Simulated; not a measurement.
**Ta3In2Se6: one candidate structure**

Where does Ta3In2Se6 go from the start given, structure listed in a database for this formula (P-6m2, No. 187)?

Computed with an electronic-structure code (DFT PBEsol, scalar-relativistic, plane waves, PAW, unless a step's input says otherwise).

2 further runs of the same task are left out: 1 that didn't finish, 1 set aside as unsound or not needed.

## 1. The system as given

Symmetry: P-6m2, No. 187, hexagonal system. The conventional cell has a = 3.494 Å, b = 3.494 Å, c = 25.934 Å, α = 90.00°, β = 90.00°, γ = 120.00°. Around Ta (site symmetry -6m2) lie 6 Se at 2.62 Å. Ta (site symmetry 3m) has 6 Se at 2.61 to 2.63 Å in its first shell of neighbours. In (site symmetry 3m) is surrounded by 6 Se at 3.30 to 3.35 Å and 6 In at 3.49 Å. Se (site symmetry 3m) is surrounded by 3 Ta at 2.62 Å and 3 In at 3.35 Å. Se (site symmetry 3m) has 3 Ta at 2.63 Å and 3 In at 3.30 Å in its first shell of neighbours. Around Se (site symmetry 3m) lie 3 Ta at 2.61 Å.

Structure file:

```cif
data_structure
_symmetry_space_group_name_H-M 'P 1'
_symmetry_Int_Tables_number 1
_cell_length_a 3.4944
_cell_length_b 3.4944
_cell_length_c 25.9336
_cell_angle_alpha 90.000
_cell_angle_beta 90.000
_cell_angle_gamma 120.000
_cell_volume 274.24
loop_
_atom_site_label
_atom_site_type_symbol
_atom_site_fract_x
_atom_site_fract_y
_atom_site_fract_z
_atom_site_occupancy
Ta1 Ta 0.00000 0.00000 0.00000 1
Ta2 Ta 0.00000 0.00000 0.66710 1
Ta3 Ta 0.00000 0.00000 0.33290 1
In1 In 0.00000 0.00000 0.16763 1
In2 In 0.00000 0.00000 0.83237 1
Se1 Se 0.66667 0.33333 0.06437 1
Se2 Se 0.66667 0.33333 0.73191 1
Se3 Se 0.66667 0.33333 0.39679 1
Se4 Se 0.66667 0.33333 0.93563 1
Se5 Se 0.66667 0.33333 0.60321 1
Se6 Se 0.66667 0.33333 0.26809 1
```

## 2. Probe: one point at the start

File input.yaml:

```yaml
crystal:
  lattice:
    - [3.4943648712, 0.0, 0.0]
    - [-1.7471824356, 3.0262087485, 0.0]
    - [0.0, 0.0, 25.933632]
  atoms:
    - { symbol: Ta, position: [0.0, 0.0, 0.0] }
    - { symbol: Ta, position: [0.0, 0.0, 0.667102] }
    - { symbol: Ta, position: [0.0, 0.0, 0.332898] }
    - { symbol: In, position: [0.0, 0.0, 0.167634] }
    - { symbol: In, position: [0.0, 0.0, 0.832366] }
    - { symbol: Se, position: [0.66666667, 0.33333333, 0.064373] }
    - { symbol: Se, position: [0.66666667, 0.33333333, 0.73191] }
    - { symbol: Se, position: [0.66666667, 0.33333333, 0.396788] }
    - { symbol: Se, position: [0.66666667, 0.33333333, 0.935627] }
    - { symbol: Se, position: [0.66666667, 0.33333333, 0.603212] }
    - { symbol: Se, position: [0.66666667, 0.33333333, 0.26809] }
basis:
  ecutwfc: 420
kpoints:
  mp_grid: { grid: [6, 6, 1] }
hamiltonian:
  xc: pbesol
scf:
  occupations: { method: gaussian, width: 0.1 }
  lower_state_search: "off"
output:
  forces: true
  stress: true
  eigenvalues: true
```

Launch:

```console
$ dft run input.yaml --threads 1 --pin off --max-ram 2560MiB --backend cpu --events-out ev --progress --plain --runs-dir out
```

The log of the run (excerpt; [...] marks lines left out):

```text
Warning: RAYON_NUM_THREADS=1 ignored (pool sized by the plan → 1); use --threads N
[...]
Pseudopotentials: kind: paw
Pseudopotential: Ta, paw, valence charge 13, recommended cutoff 420 eV (normal), Ta.paw
Pseudopotential: In, paw, valence charge 13, recommended cutoff 420 eV (normal), In.paw
Pseudopotential: Se, paw, valence charge 16, recommended cutoff 420 eV (normal), Se.paw
Functional definition: PBEsol
[...]
Crystal: 11 atoms, lattice volume = 274.240 Å³
Basis set: ecut = 420 eV, 5313 PW (Γ), exchange–correlation on 48×48×360 points (8 copies of the dense FFT grid, shifted against one another)
Bands: 97, of which v1, the nominal top of the filled ones, is band 81 counted from 1 (80 counted from 0)
[...]
Entropy (-TS):   -0.019778 eV (-1.798 meV/atom)
Fermi energy:    9.707005 eV
[...]
--- Forces (eV/Å), atoms counted from 1 ---
  atom   1  Ta     0.00000000     0.00000000     0.00000000
  atom   2  Ta     0.00000000     0.00000000    -0.01351401
  atom   3  Ta     0.00000000     0.00000000     0.01351401
  atom   4  In    -0.00000000     0.00000000     0.04998207
  atom   5  In    -0.00000000     0.00000000    -0.04998207
  atom   6  Se     0.00000000     0.00000000    -0.24259076
  atom   7  Se     0.00000000     0.00000000    -0.28552228
  atom   8  Se    -0.00000000     0.00000000    -0.51799596
[...]
--- Stress (GPa, compression-positive) ---
       -3.639385       0.000000       0.000000
        0.000000      -3.639385       0.000000
        0.000000       0.000000      -4.027069
  P = ⅓ Tr σ = -3.7686 GPa (-37.686 kbar)
--- Band table (eV; the first three rows and the last of 7) ---
[...]
```

It took 19 s on 1 thread of Arm Neoverse V1, shared host; peak memory 0.55 GiB.

From the probe: pressure -3.8 GPa, largest force 0.52 eV/Å, gap on this mesh none (metal). With stress or forces this large, a rough relaxation on a coarse mesh goes ahead of the careful one.

(Continued in part 2 of 4.)
